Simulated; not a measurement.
# CaMnO3: magnetic states, part 2 of 4

The task, for CaMnO3: find which magnetic order is lowest.

DFT PBE, scalar-relativistic, plane waves, PAW for the base; runs at other levels say so in their headings and inputs. The steps go on from the part before.

## 4. Start: antiferromagnetic, doubled cell, propagation vector (1/2, 1/2, 1/2), with U = 2 eV

Input file input.yaml:

```yaml
crystal:
  lattice:
    - [3.801716, 0.0, 3.801716]
    - [0.0, 3.801716, 3.801716]
    - [0.0, 0.0, 7.603432]
  atoms:
    - { symbol: Ca, position: [0.5, 0.5, 0.75] }
    - { symbol: Mn, position: [0.0, 0.0, 0.0], spin: 4.0 }
    - { symbol: O, position: [0.5, 0.0, 0.75] }
    - { symbol: O, position: [0.0, 0.5, 0.75] }
    - { symbol: O, position: [0.0, 0.0, 0.25] }
    - { symbol: Ca, position: [0.5, 0.5, 0.25] }
    - { symbol: Mn, position: [0.0, 0.0, 0.5], spin: -4.0 }
    - { symbol: O, position: [0.5, 0.0, 0.25] }
    - { symbol: O, position: [0.0, 0.5, 0.25] }
    - { symbol: O, position: [0.0, 0.0, 0.75] }
basis:
  ecutwfc: 420
kpoints:
  mp_grid: { grid: [10, 10, 5] }
hamiltonian:
  xc: pbe
  hubbard: { sites: [{ species: Mn, l: d, u_eff: 2.0 }] }
scf:
  occupations: { method: gaussian, width: 0.05 }
output:
  forces: true
  stress: true
  eigenvalues: true
  populations: true
magnetization:
  spin_polarized: true
```

Command:

```
$ dft run input.yaml --threads 1 --pin off --max-ram 2560MiB --backend cpu --events-out ev --progress --plain --runs-dir out
```

The program printed:

```text
Warning: RAYON_NUM_THREADS=1 ignored (pool sized by the plan → 1); use --threads N
Ca: projections on atomic orbitals take those of the free atom [Ne] 3s2 3p6 4s2, of charge +0.00 (hamiltonian.pseudopotentials.projection_atoms); the dataset's partial waves leave at most 2.9e-7 of an orbital's norm unspanned inside its sphere
Mn: projections on atomic orbitals take those of the free atom [Ne] 3s2 3p6 3d5 4s2, of charge +0.00 (hamiltonian.pseudopotentials.projection_atoms); the dataset's partial waves leave at most 9.0e-7 of an orbital's norm unspanned inside its sphere
O: projections on atomic orbitals take those of the free atom [He] 2s2 2p4, of charge +0.00 (hamiltonian.pseudopotentials.projection_atoms); the dataset's partial waves leave at most 1.9e-8 of an orbital's norm unspanned inside its sphere
Engine: dft, x86_64-unknown-linux-gnu
Pseudopotentials: kind: paw
Pseudopotential: Ca, paw, valence charge 10, recommended cutoff 420 eV (normal), Ca.paw
Pseudopotential: Mn, paw, valence charge 15, recommended cutoff 420 eV (normal), Mn.paw
Pseudopotential: O, paw, valence charge 6, recommended cutoff 420 eV (normal), O.paw
Functional definition: PBE
  parameter kappa = 0.804
  parameter beta = 0.06672455060314922
  exchange = pbe_x(kappa = kappa, mu = beta*pi^2/3)
  correlation = pbe_c(beta = beta)
Crystal: 10 atoms, lattice volume = 109.893 Å³
Basis set: ecut = 420 eV, 2109 PW (Γ), exchange–correlation on 72×72×108 points (8 copies of the dense FFT grid, shifted against one another)
Bands: 57, of which v1, the nominal top of the filled ones, is band 43 counted from 1 (42 counted from 0)
Symmetry: 48 space group operations
Space group: Fm-3m (ITA 225), of the structure as read, at distance tolerance 4.8e-5 Å
Magnetic group: BNS 225.121 (UNI 1623), of the structure as read, at distance tolerance 4.8e-5 Å
k-points: 28 of 500
Non-local potential: Ca, projectors of the file, l = 0: 3, l = 1: 2, l = 2: 2
Non-local potential: Mn, projectors of the file, l = 0: 3, l = 1: 2, l = 2: 3, l = 3: 1
Non-local potential: O, projectors of the file, l = 0: 2, l = 1: 2, l = 2: 1
PAW form: soft (Blöchl's): semilocal exchange-correlation on the pseudo side does not see the compensation charge
PAW one-centre angular grid: Ca, 110 points (default); XC on 64 Gauss nodes
PAW one-centre angular grid: Mn, 590 points (default); XC on 64 Gauss nodes
PAW one-centre angular grid: O, 110 points (default); XC on 64 Gauss nodes
Initial density: superposition of atomic densities (chi_scale 0.1, normalization cell, long waves kept (reshape's long-wave potential 0.00 eV rms))
Starting moments: Σ|m| = 8 μB on 2 of 10 sites
Starting magnetic order: antiferromagnet; a translation exchanges its spin sublattices: spin-degenerate at every k-point
Initial wavefunctions: pseudopotential atomic-orbital guess
Functional: x = pbe(κ = 0.804, μ = 0.2195149727645171), c = pbe(β = 0.06672455060314922)
SCF iter   1: F=—  HF=-14840.594784 eV  |F-HF|=—  |Δ(HF+E_count)|=         —  Δρ=7.09e-2 (↑7.09e-2 ↓7.09e-2)  dr2=1.71e1  dr2_m=6.25e-1  M=0.000 μB ∫|m|=6.659 μB  β_m=0.30  ethr=3.10e-3  ⟨swp⟩=7.4  Hψ=6784  notcnv=0  defer=14
preconditioner: auto → Kerker (q_TF=auto, 2.619 Å⁻¹)  [metal: Δε(μ)=0.015 eV  Ē_g=12.675 eV  σ=0.050 eV  W_gap=0.17  n_scr=26 (ndim 8)  ℏωp=28.8 eV  f_vac=0.000  D(μ)=5.81/eV (n_scr^D=58)]
spin=Collinear: Kerker preconditioning applied to the charge; magnetization (m = ρ↑ − ρ↓) channel mixes plain (no charge-response kernel on spin).
SCF iter   2: F=—  HF=-14839.747467 eV  |F-HF|=—  |Δ(HF+E_count)|=   8.47e-1  Δρ=4.32e-2 (↑4.32e-2 ↓4.32e-2)  dr2=3.30e0  dr2_m=9.48e-1  M=0.000 μB ∫|m|=6.687 μB  β_m=0.30  ethr=3.10e-3  ⟨swp⟩=3.0  Hψ=3311  notcnv=0  defer=236
preconditioner: auto → Resta (q_TF=auto, 2.619 Å⁻¹)  ε∞=5.7  [insulator: Δε(μ)=0.993 eV  Ē_g=13.324 eV  σ=0.050 eV  W_gap=1.00  n_scr=26 (ndim 8)  ℏωp=28.8 eV  f_vac=0.000  D(μ)=0.00/eV (n_scr^D=0)  ε∞_Penn≈5.7]
spin=Collinear: Resta preconditioning applied to the charge; magnetization (m = ρ↑ − ρ↓) channel mixes plain (no charge-response kernel on spin).
SCF iter   3: F=—  HF=-14839.988922 eV  |F-HF|=—  |Δ(HF+E_count)|=   2.41e-1  Δρ=2.90e-2 (↑2.90e-2 ↓2.90e-2)  dr2=1.20e0  dr2_m=4.99e-1  M=0.000 μB ∫|m|=6.588 μB  β_m=0.30  ethr=3.10e-3  ⟨swp⟩=2.0  Hψ=2013  notcnv=0  defer=251
SCF iter   4: F=—  HF=-14840.286428 eV  |F-HF|=—  |Δ(HF+E_count)|=   2.98e-1  Δρ=2.07e-2 (↑2.07e-2 ↓2.07e-2)  dr2=7.07e-1  dr2_m=2.23e-1  M=0.000 μB ∫|m|=6.456 μB  β_m=0.30  ethr=1.39e-3  ⟨swp⟩=3.0  Hψ=2692  notcnv=0  defer=251
SCF iter   5: F=—  HF=-14840.362138 eV  |F-HF|=—  |Δ(HF+E_count)|=   7.57e-2  Δρ=1.68e-2 (↑1.68e-2 ↓1.68e-2)  dr2=2.20e-1  dr2_m=2.24e-1  M=0.000 μB ∫|m|=6.395 μB  β_m=0.30  ethr=8.22e-4  ⟨swp⟩=3.0  Hψ=3250  notcnv=0  defer=234
SCF iter   6: F=—  HF=-14840.448288 eV  |F-HF|=—  |Δ(HF+E_count)|=   8.61e-2  Δρ=1.22e-2 (↑1.22e-2 ↓1.22e-2)  dr2=1.71e-2  dr2_m=1.44e-1  M=0.000 μB ∫|m|=6.314 μB  β_m=0.30  ethr=2.56e-4  ⟨swp⟩=2.0  Hψ=1956  notcnv=0  defer=234
SCF iter   7: F=—  HF=-14840.510272 eV  |F-HF|=—  |Δ(HF+E_count)|=   6.20e-2  Δρ=9.80e-3 (↑9.80e-3 ↓9.80e-3)  dr2=7.33e-3  dr2_m=9.48e-2  M=0.000 μB ∫|m|=6.247 μB  β_m=0.30  ethr=1.99e-5  ⟨swp⟩=2.0  Hψ=2698  notcnv=0  defer=234
SCF iter   8: F=—  HF=-14840.546884 eV  |F-HF|=—  |Δ(HF+E_count)|=   3.66e-2  Δρ=8.09e-3 (↑8.09e-3 ↓8.09e-3)  dr2=6.08e-4  dr2_m=6.58e-2  M=0.000 μB ∫|m|=6.198 μB  β_m=0.30  ethr=8.53e-6  ⟨swp⟩=2.7  Hψ=2639  notcnv=0  defer=230
SCF iter   9: F=—  HF=-14840.570042 eV  |F-HF|=—  |Δ(HF+E_count)|=   2.32e-2  Δρ=6.71e-3 (↑6.71e-3 ↓6.71e-3)  dr2=3.19e-4  dr2_m=4.53e-2  M=0.000 μB ∫|m|=6.155 μB  β_m=0.30  ethr=7.07e-7  ⟨swp⟩=2.4  Hψ=2780  notcnv=0  defer=227
Mixer restart at iter 9: flushing history
spin-set hold released at iteration 9 (site moments contracting): the magnetisation degrees of freedom join the quasi-Newton model from the next iteration; the mixer history was flushed
SCF iter  10: F=—  HF=-14840.584688 eV  |F-HF|=—  |Δ(HF+E_count)|=   1.46e-2  Δρ=5.60e-3 (↑5.60e-3 ↓5.60e-3)  dr2=2.47e-4  dr2_m=3.15e-2  M=0.000 μB ∫|m|=6.121 μB  β_m=0.49  ethr=3.71e-7  ⟨swp⟩=2.3  Hψ=2703  notcnv=0  defer=221
SCF iter  11: F=—  HF=-14840.612660 eV  |F-HF|=—  |Δ(HF+E_count)|=   2.80e-2  Δρ=2.78e-3 (↑2.78e-3 ↓2.78e-3)  dr2=2.00e-2  dr2_m=2.69e-3  M=0.000 μB ∫|m|=5.993 μB  β_m=0.46  ethr=2.88e-7  ⟨swp⟩=3.4  Hψ=3365  notcnv=0  defer=219
SCF iter  12: F=—  HF=-14840.611332 eV  |F-HF|=—  |Δ(HF+E_count)|=   1.33e-3  Δρ=4.34e-4 (↑4.34e-4 ↓4.34e-4)  dr2=4.17e-5  dr2_m=1.69e-4  M=0.000 μB ∫|m|=5.952 μB  β_m=0.72  ethr=2.88e-7  ⟨swp⟩=2.5  Hψ=2896  notcnv=0  defer=217
SCF iter  13: F=—  HF=-14840.611641 eV  |F-HF|=—  |Δ(HF+E_count)|=   3.09e-4  Δρ=1.49e-4 (↑1.49e-4 ↓1.49e-4)  dr2=4.06e-5  dr2_m=1.56e-5  M=0.000 μB ∫|m|=5.948 μB  β_m=0.86  ethr=4.85e-8  ⟨swp⟩=2.0  Hψ=2677  notcnv=0  defer=217
SCF iter  14: F=—  HF=-14840.611663 eV  |F-HF|=—  |Δ(HF+E_count)|=   2.21e-5  Δρ=2.19e-5 (↑2.19e-5 ↓2.19e-5)  dr2=2.73e-6  dr2_m=9.93e-8  M=0.000 μB ∫|m|=5.948 μB  β_m=0.93  ethr=4.72e-8  ⟨swp⟩=2.0  Hψ=2206  notcnv=0  defer=217
SCF iter  15: F=—  HF=-14840.611663 eV  |F-HF|=—  |Δ(HF+E_count)|=   1.76e-7  Δρ=1.37e-5 (↑1.37e-5 ↓1.37e-5)  dr2=7.09e-7  dr2_m=3.02e-9  M=0.000 μB ∫|m|=5.948 μB  β_m=0.97  ethr=3.17e-9  ⟨swp⟩=2.1  Hψ=1877  notcnv=0  defer=217
SCF iter  16: F=-14840.611663 eV  HF=-14840.611663 eV  |F-HF|=2.32e-9  |Δ(HF+E_count)|=   7.91e-8  Δρ=1.11e-6 (↑1.11e-6 ↓1.11e-6)  dr2=6.45e-9  dr2_m=8.66e-11  M=0.000 μB ∫|m|=5.948 μB  ethr=1.16e-10  ⟨swp⟩=10.4  Hψ=7504  notcnv=0
SCF 1 converged in 16 iterations: F = -14840.611663 eV  dr2 = 6.45e-9
SCF converged after 16 iterations
Magnetization: 0.0000 μB (43.0000 up, 43.0000 down)
Absolute magnetization: 5.9463 μB (∫|ρ↑−ρ↓|, with the PAW one-centre terms)
Spin contamination: 2.9813 ħ² per cell (⟨S²⟩ above its minimum at these occupations)
Per-site moments (μB) at R_I (Å): [(4.0124519105780246e-16, 1.1088904050449757), (2.421764210040404, 0.7841039249999998), (7.916310441905715e-17, 0.784103925), (9.98058163677295e-17, 0.784103925), (5.359551674122569e-16, 0.784103925), (-4.019922259654342e-16, 1.108890405044976), (-2.4217642100404047, 0.784103925), (-7.429496192207955e-17, 0.784103925), (-9.678797157789936e-17, 0.784103925), (-3.2116723174838887e-16, 0.7841039249999998)]
Free energy (F): -14840.611663 eV
Harris-Foulkes:  -14840.611663 eV  (|F-HF|=2.32e-9)
Internal energy: -14840.611663 eV  (E = F + TS)
E sigma→0 (E₀):  -14840.611663 eV
Fermi energy:    9.965511 eV
--- Per-component energies (eV) ---
  E_band       = -796.917871
  E_kinetic    = 2204.196304
  E_local      = -7641.684161  (includes V_loc(G=0)·N_el)
  E_nonlocal   = 886.143775
  E_hartree    = 2938.368203
  E_xc         = -946.288082
  E_vxc        = -1200.745763  (∫ρ·V_xc dr)
  E_hubbard    = 2.843785  (on-site DFT+U / exact-exchange correction)
  E_vhub       = -4.502832  (the Hubbard potential's part of the band-sum identity)
  E_paw        = -5252.524129  (= ΣΔE_a)
  E_vpaw       = -917.076139  (= ΣTr[D̂ρ^β])
  E_aug_tail   = 0.014827  (compensation charges beyond the density's cutoff)
  E_ewald      = -7031.682186
  E_smearing   = -0.000000  (= −TS)
  E_closure    = -0.000000  (closes the sum)
  Σ components = -14840.611663   (vs F -14840.611663, Δ=0.00e0)
--- Forces (eV/Å), atoms counted from 1 ---
  atom   1  Ca     0.00000000     0.00000000    -0.00000000
  atom   2  Mn     0.00000000     0.00000000     0.00000000
  atom   3  O     -0.00000000     0.00000000    -0.00000000
  atom   4  O      0.00000000    -0.00000000    -0.00000000
  atom   5  O     -0.00000000     0.00000000    -0.00000000
  atom   6  Ca     0.00000000    -0.00000000     0.00000000
  atom   7  Mn    -0.00000000    -0.00000000    -0.00000000
  atom   8  O      0.00000000     0.00000000    -0.00000000
  atom   9  O     -0.00000000     0.00000000    -0.00000000
  atom  10  O      0.00000000     0.00000000     0.00000000
  max |Σ_I F_I| component: 8.62e-29 eV/Å
--- Stress (GPa, compression-positive) ---
       -5.285580      -0.000000       0.000000
       -0.000000      -5.285580      -0.000000
        0.000000      -0.000000      -5.285580
  P = ⅓ Tr σ = -5.2856 GPa (-52.856 kbar)
--- Band table (eV; the first three rows and the last of 56) ---
  k-point 0 ↑: bands = ["-72.0341", "-68.9178", "-40.7112", "-40.7112", "-40.7112", "-37.6771", "-37.6771", "-37.6771", "-29.2772", "-29.2532", "-10.3346", "-10.3346", "-10.3346", "-10.2412", "-10.2412", "-10.2412", "-8.5749", "-7.0581", "-7.0581", "-7.0581", "-6.9932", "-6.9932", "3.4226", "4.3301", "4.3301", "4.3301", "4.3343", "4.3343", "5.6029", "5.6029", "5.6029", "7.5459", "7.5459", "7.5459", "8.4760", "8.4760", "8.4760", "9.0009", "9.0009", "9.0009", "9.6987", "9.6987", "9.6987", "10.2366", "10.2366", "11.9574", "11.9574", "11.9574", "14.6976", "14.6976", "14.8801", "14.8801", "15.5446", "15.7886", "15.7886", "15.7886", "16.3177"]
  k-point 1 ↑: bands = ["-72.0341", "-68.9178", "-40.7113", "-40.7112", "-40.7112", "-37.6771", "-37.6771", "-37.6771", "-29.2747", "-29.2554", "-10.3611", "-10.3341", "-10.3341", "-10.3137", "-10.2589", "-10.2589", "-8.3627", "-7.1652", "-7.0361", "-7.0361", "-6.9812", "-6.9812", "3.7099", "4.3622", "4.4104", "4.4104", "4.4824", "4.4824", "5.3600", "5.5485", "5.5485", "7.1555", "7.1555", "7.3320", "8.5360", "8.5360", "8.5810", "8.6342", "8.6342", "8.6761", "9.3947", "9.3947", "9.5688", "10.9121", "10.9121", "11.9361", "11.9800", "11.9800", "14.5017", "14.5017", "15.0743", "15.0743", "16.0046", "16.0481", "16.1003", "16.1003", "16.4994"]
  k-point 2 ↑: bands = ["-72.0341", "-68.9178", "-40.7113", "-40.7112", "-40.7112", "-37.6772", "-37.6771", "-37.6771", "-29.2685", "-29.2612", "-10.4086", "-10.4043", "-10.3244", "-10.3244", "-10.2958", "-10.2958", "-7.9103", "-7.4674", "-6.9963", "-6.9963", "-6.9660", "-6.9660", "4.1250", "4.5804", "4.5804", "4.6361", "4.8315", "4.8315", "5.0809", "5.3824", "5.3824", "6.5070", "6.5070", "6.5437", "8.3972", "8.4226", "8.4226", "8.6542", "8.6542", "8.8120", "8.8120", "8.8666", "9.2432", "11.8930", "11.9077", "11.9077", "12.0075", "12.0075", "13.7484", "13.7484", "15.7863", "15.7863", "16.2750", "16.2750", "16.2947", "16.3130", "16.9039"]
  k-point 27 ↓: bands = ["-72.0340", "-68.9178", "-40.7113", "-40.7113", "-40.7113", "-37.6772", "-37.6771", "-37.6771", "-29.2658", "-29.2635", "-10.5576", "-10.5042", "-10.3707", "-10.3034", "-10.2188", "-10.2133", "-7.5930", "-7.5521", "-7.0600", "-6.9841", "-6.9649", "-6.9443", "3.8761", "4.1855", "4.2938", "4.6022", "4.6463", "4.9385", "5.3299", "5.9537", "6.0805", "6.9007", "6.9561", "7.1205", "7.4011", "7.5417", "7.7892", "8.0216", "8.4594", "8.7616", "9.2260", "9.2826", "9.3402", "10.8094", "11.1636", "11.9758", "12.1220", "12.3243", "13.6184", "14.2406", "16.3155", "16.4429", "16.5506", "16.5920", "16.6161", "16.8725", "16.9365"]
Occupation matrices written to <dir>
--- Löwdin populations: 10 sites ---
  site symbol       q [e]    m [muB]
     0     Ca      8.3002     0.0000
     1     Mn     13.6585     2.6706
     2      O      6.8937     0.0000
     3      O      6.8937     0.0000
     4      O      6.8937     0.0000
     5     Ca      8.3002     0.0000
     6     Mn     13.6585    -2.6706
     7      O      6.8937     0.0000
     8      O      6.8937     0.0000
     9      O      6.8937     0.0000
  spilling = 0.008374 (of n_electrons = 86.000000)
```

It took 26 s on 1 thread of AMD EPYC 7B13 (Zen 3), shared host; peak memory 0.73 GiB.

This run gives -1484.0612 eV/atom at zero smearing, pressure -5.29 GPa and a gap of 0.54 eV on the mesh. Site moments in spheres: Mn +2.42, Mn -2.42 μB; cell moment 0.00 μB.

## 5. The magnetic starts in order of energy with U = 2 eV

All runs keep the base geometry. A propagation vector, in units of the reciprocal vectors, doubles the cell. Energies are extrapolated to zero smearing. Site moments are spin moments in atom-centred spheres that scale with the neighbour distance.

```
                                                              start               ends  energy above the lowest (meV/atom)       site moments (μB)  gap on the mesh (eV)  pressure (GPa)  CPU time
antiferromagnetic, doubled cell, propagation vector (1/2, 1/2, 1/2)  antiferromagnetic                                0.00      Mn +2.42, Mn -2.42                  0.54            -5.3      26 s
                                                      ferromagnetic      ferromagnetic                                18.8  Mn +2.51, O +0.05 (×3)                 metal            -3.5      21 s
```

## 6. Start: no spin polarisation, with U = 4 eV

Input file input.yaml:

```yaml
crystal:
  lattice:
    - [3.801716, 0.0, 0.0]
    - [0.0, 3.801716, 0.0]
    - [0.0, 0.0, 3.801716]
  atoms:
    - { symbol: Ca, position: [0.5, 0.5, 0.5] }
    - { symbol: Mn, position: [0.0, 0.0, 0.0] }
    - { symbol: O, position: [0.5, 0.0, 0.0] }
    - { symbol: O, position: [0.0, 0.5, 0.0] }
    - { symbol: O, position: [0.0, 0.0, 0.5] }
basis:
  ecutwfc: 420
kpoints:
  mp_grid: { grid: [10, 10, 10] }
hamiltonian:
  xc: pbe
  hubbard: { sites: [{ species: Mn, l: d, u_eff: 4.0 }] }
scf:
  occupations: { method: gaussian, width: 0.05 }
output:
  forces: true
  stress: true
  eigenvalues: true
```

Command:

```
$ dft run input.yaml --threads 1 --pin off --max-ram 2560MiB --backend cpu --events-out ev --progress --plain --runs-dir out
```

The program printed, shortened:

```text
Warning: RAYON_NUM_THREADS=1 ignored (pool sized by the plan → 1); use --threads N
Ca: projections on atomic orbitals take those of the free atom [Ne] 3s2 3p6 4s2, of charge +0.00 (hamiltonian.pseudopotentials.projection_atoms); the dataset's partial waves leave at most 2.9e-7 of an orbital's norm unspanned inside its sphere
[...]
  atom   3  O     -0.00000000    -0.00000000    -0.00000000
  atom   4  O      0.00000000     0.00000000     0.00000000
  atom   5  O      0.00000000     0.00000000     0.00000000
[...]
--- Stress (GPa, compression-positive) ---
       -8.673440      -0.000000       0.000000
       -0.000000      -8.673440       0.000000
        0.000000       0.000000      -8.673440
  P = ⅓ Tr σ = -8.6734 GPa (-86.734 kbar)
--- Band table (eV; the first three rows and the last of 56) ---
[... band rows left out ...]
[...]
Occupation matrices written to <dir>
```

Wall time 7.2 s (1 thread of AMD EPYC 7B13 (Zen 3), shared host); peak memory 0.47 GiB.

Read-out: -1483.2521 eV/atom at zero smearing, pressure -8.67 GPa and no gap on the mesh. The log warns that the count of filled bands differs between k-points.

[end of part 2 of 4]
